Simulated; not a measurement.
Molecular dynamics of PH$_{6}$NO$_{2}$

Input:

```yaml
accuracy: low
crystal:
  lattice:
    - [3.7409, -5.76815, 0.0]
    - [3.7409, 5.76815, 0.0]
    - [0.0, 0.0, 7.8832]
  atoms:
    - { symbol: H, position: [0.888, 0.388, 0.132] }
    - { symbol: H, position: [0.612, 0.112, 0.132] }
    - { symbol: H, position: [0.388, 0.888, 0.368] }
    - { symbol: H, position: [0.112, 0.612, 0.368] }
    - { symbol: H, position: [0.3608, 0.2752, 0.3135] }
    - { symbol: H, position: [0.1392, 0.2248, 0.3135] }
    - { symbol: H, position: [0.2752, 0.3608, 0.1865] }
    - { symbol: H, position: [0.2248, 0.1392, 0.1865] }
    - { symbol: H, position: [0.6392, 0.7248, 0.1865] }
    - { symbol: H, position: [0.8608, 0.7752, 0.1865] }
    - { symbol: H, position: [0.7248, 0.6392, 0.3135] }
    - { symbol: H, position: [0.7752, 0.8608, 0.3135] }
    - { symbol: P, position: [0.75, 0.25, 0.027855] }
    - { symbol: P, position: [0.25, 0.75, 0.472145] }
    - { symbol: "N", position: [0.25, 0.25, 0.25] }
    - { symbol: "N", position: [0.75, 0.75, 0.25] }
    - { symbol: O, position: [0.63721, 0.36279, 0.43095] }
    - { symbol: O, position: [0.86279, 0.13721, 0.43095] }
    - { symbol: O, position: [0.36279, 0.63721, 0.06905] }
    - { symbol: O, position: [0.13721, 0.86279, 0.06905] }
    - { symbol: H, position: [0.888, 0.388, 0.632] }
    - { symbol: H, position: [0.612, 0.112, 0.632] }
    - { symbol: H, position: [0.388, 0.888, 0.868] }
    - { symbol: H, position: [0.112, 0.612, 0.868] }
    - { symbol: H, position: [0.3608, 0.2752, 0.8135] }
    - { symbol: H, position: [0.1392, 0.2248, 0.8135] }
    - { symbol: H, position: [0.2752, 0.3608, 0.6865] }
    - { symbol: H, position: [0.2248, 0.1392, 0.6865] }
    - { symbol: H, position: [0.6392, 0.7248, 0.6865] }
    - { symbol: H, position: [0.8608, 0.7752, 0.6865] }
    - { symbol: H, position: [0.7248, 0.6392, 0.8135] }
    - { symbol: H, position: [0.7752, 0.8608, 0.8135] }
    - { symbol: P, position: [0.75, 0.25, 0.527855] }
    - { symbol: P, position: [0.25, 0.75, 0.972145] }
    - { symbol: "N", position: [0.25, 0.25, 0.75] }
    - { symbol: "N", position: [0.75, 0.75, 0.75] }
    - { symbol: O, position: [0.63721, 0.36279, 0.93095] }
    - { symbol: O, position: [0.86279, 0.13721, 0.93095] }
    - { symbol: O, position: [0.36279, 0.63721, 0.56905] }
    - { symbol: O, position: [0.13721, 0.86279, 0.56905] }
basis:
  ecutwfc: 420.0
kpoints:
  mp_grid: { grid: [2, 2, 2] }
hamiltonian:
  xc: pbe
  dispersion: d3bj
scf:
  occupations: { method: fermi_dirac, width: 0.05 }
  lower_state_search: "off"
md:
  timestep: 0.5
  n_steps: 160
  ensemble: nve
  temperature: 1560.0
  initial_velocities: maxwell_boltzmann
  seed: 461099
```

Launched with:

```bash
$ dft run input.yaml --threads 1 --pin off --max-ram 3072MiB --backend cpu --events-out ev --progress --plain --runs-dir out
```

It starts from an unrelaxed structure (largest force component 6.59 eV/Å).

Output, in part (step lines):

```
md step     0: t =     0.00 fs  T =  1560.0 K  F+E_penalty+E_count = -9479.66526167 eV  E_kin = 7.864178 eV  conserved = -9471.80108334 eV  (9 SCF iters)
[... lines left out ...]
```

The steps, from the saved trajectory:

```csv
time (fs),T (K),potential energy less start (eV),conserved less start (meV/atom)
0.0,1560,0.000,0.00
2.5,3749,-11.322,-7.11
5.0,1249,1.427,-3.56
7.5,889,3.248,-3.32
10.0,3227,-8.671,-6.73
12.5,1713,-0.877,-2.64
15.0,3161,-8.364,-7.38
17.5,1402,0.645,-3.84
20.0,1005,2.654,-3.62
22.5,2588,-5.411,-5.78
25.0,2291,-3.954,-6.77
27.5,2646,-5.754,-7.05
30.0,1659,-0.668,-4.19
32.5,1280,1.251,-3.99
35.0,2129,-3.094,-5.61
37.5,2335,-4.138,-5.71
40.0,1934,-2.058,-4.28
42.5,1839,-1.580,-4.37
45.0,2057,-2.711,-5.14
47.5,2109,-2.985,-5.50
50.0,2074,-2.800,-5.23
52.5,1764,-1.241,-5.30
55.0,1943,-2.160,-5.71
57.5,1854,-1.703,-5.50
60.0,1949,-2.176,-5.38
62.5,1944,-2.117,-4.51
65.0,1608,-0.407,-4.15
67.5,1993,-2.353,-4.31
70.0,2088,-2.880,-5.51
72.5,1858,-1.691,-4.76
75.0,2218,-3.491,-4.36
77.5,2061,-2.725,-5.01
80.0,1879,-1.805,-4.86
```

The run went to its last step. The conserved energy wandered by up to 10.1 meV per atom (net -4.9 meV per atom), which is poor conservation. A run of 0.08 ps of so small a system gives no equilibrium averages. Limits of this set-up: low accuracy level.

Mean squared displacements from the first frame to the last, about the centre of mass: H 0.38 Å², P 0.12 Å², N 0.14 Å², O 0.18 Å².

Last frame:

```xyz
40
Lattice="3.7409 -5.7682 0.0000 3.7409 5.7682 0.0000 0.0000 0.0000 7.8832" Properties=species:S:1:pos:R:3
H 5.141 -2.929 1.335
H 2.532 -2.462 1.519
H 4.548 2.707 2.579
H 2.265 3.184 3.042
H 2.917 -0.904 2.971
H 1.786 0.755 2.428
H 2.698 0.027 1.321
H 1.642 -0.728 1.369
H 5.223 1.114 0.875
H 5.959 -0.454 1.118
H 5.051 -0.582 2.110
H 6.071 0.660 2.209
P 3.860 -2.632 0.490
P 3.590 2.872 3.759
N 2.064 -0.106 1.961
N 5.379 0.111 1.722
O 3.858 -1.841 3.399
O 3.671 -4.436 2.816
O 3.731 1.745 0.519
O 4.003 4.428 0.308
H 4.352 -3.660 5.104
H 2.268 -3.517 4.622
H 4.936 2.852 6.446
H 2.799 2.972 6.834
H 2.364 -0.176 6.684
H 1.094 0.834 6.452
H 2.322 0.319 4.997
H 1.175 -0.936 5.431
H 5.077 0.594 6.458
H 6.301 -0.394 5.586
H 5.170 -1.175 6.627
H 6.065 -0.063 7.315
P 3.578 -3.275 3.892
P 3.846 3.042 7.527
N 1.941 0.196 5.929
N 5.694 -0.192 6.448
O 4.018 -1.447 7.558
O 3.319 -3.914 7.674
O 3.367 1.492 4.486
O 4.035 4.075 4.653
```

Run time: 29 min on 1 thread of Arm Neoverse V1, on a shared host, peak memory 0.77 GiB.
